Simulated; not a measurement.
**CuPt6: one candidate of a structure search**

The task: take a trial cell of CuPt6 to zero force and stress.

Computed with an electronic-structure code (DFT PBE, scalar-relativistic, plane waves, PAW, unless a step's input says otherwise).

2 further runs of the same task are left out: 1 that didn't finish, 1 set aside as unsound or not needed.

### 1 The starting structure

It takes space group Pm-3m (No. 221, cubic). The conventional cell has a = 4.677 Å, b = 4.677 Å, c = 4.677 Å, α = 90.00°, β = 90.00°, γ = 90.00°. Cu (site symmetry m-3m) has 24 Pt at 3.44 Å as nearest neighbours. Around Pt (site symmetry 4mm) lie 5 Pt at 1.89 to 1.97 Å.

As a file:

```
CELL_PARAMETERS angstrom
4.67729 0.00000 0.00000
0.00000 4.67729 0.00000
0.00000 0.00000 4.67729
ATOMIC_POSITIONS crystal
Cu 0.00000 0.00000 0.00000
Pt 0.79832 0.50000 0.50000
Pt 0.20168 0.50000 0.50000
Pt 0.50000 0.50000 0.79832
Pt 0.50000 0.50000 0.20168
Pt 0.50000 0.20168 0.50000
Pt 0.50000 0.79832 0.50000
```

A structure generator made this guess: species swapped into a database cell of EuB6 (Pm-3m, No. 221), with Cu on the Eu sites and Pt on the B sites. The dimensions are guesses.

### 2 The guess as it stands, on a coarse mesh

The input, input.yaml:

```yaml
crystal:
  lattice:
    - [4.67729244, 0.0, 0.0]
    - [0.0, 4.67729244, 0.0]
    - [0.0, 0.0, 4.67729244]
  atoms:
    - { symbol: Cu, position: [0.0, 0.0, 0.0] }
    - { symbol: Pt, position: [0.79831719, 0.5, 0.5] }
    - { symbol: Pt, position: [0.20168281, 0.5, 0.5] }
    - { symbol: Pt, position: [0.5, 0.5, 0.79831719] }
    - { symbol: Pt, position: [0.5, 0.5, 0.20168281] }
    - { symbol: Pt, position: [0.5, 0.20168281, 0.5] }
    - { symbol: Pt, position: [0.5, 0.79831719, 0.5] }
basis:
  ecutwfc: 420
kpoints:
  mp_grid: { grid: [4, 4, 4] }
hamiltonian:
  xc: pbe
scf:
  occupations: { method: gaussian, width: 0.1 }
  lower_state_search: "off"
output:
  forces: true
  stress: true
  eigenvalues: true
```

Run with:

```console
dft run input.yaml --threads 1 --pin off --max-ram 2560MiB --backend cpu --events-out ev --progress --plain --runs-dir out
```

Log, shortened:

```text
[...]
SCF converged after 9 iterations
Free energy (F): -81671.020299 eV
[...]
E sigma→0 (E₀):  -81671.006936 eV
Entropy (-TS):   -0.026727 eV (-3.818 meV/atom)
Fermi energy:    24.461192 eV
[...]
--- Forces (eV/Å), atoms counted from 1 ---
  atom   1  Cu    -0.00000000    -0.00000000    -0.00000000
  atom   2  Pt    37.10635909    -0.00000000     0.00000000
  atom   3  Pt   -37.10635909     0.00000000     0.00000000
  atom   4  Pt     0.00000000     0.00000000    37.10635909
  atom   5  Pt     0.00000000     0.00000000   -37.10635909
  atom   6  Pt    -0.00000000   -37.10635909     0.00000000
  atom   7  Pt     0.00000000    37.10635909     0.00000000
[...]
--- Stress (GPa, compression-positive) ---
      440.011863       0.000000       0.000000
        0.000000     440.011863       0.000000
        0.000000       0.000000     440.011863
  P = ⅓ Tr σ = 440.0119 GPa (4400.119 kbar)
--- Band table (eV; the first three rows and the last of 10) ---
[...]
```

Wall time 4.8 s (1 thread of Intel Xeon Platinum 8259CL at 2.50GHz (Skylake/Cascade Lake), shared host); peak memory 0.45 GiB.

The probe gives pressure 440.0 GPa, largest force 37.11 eV/Å, gap on this mesh none (metal). A cheap, loose relaxation comes first.

(Part 1 of 3 ends here.)
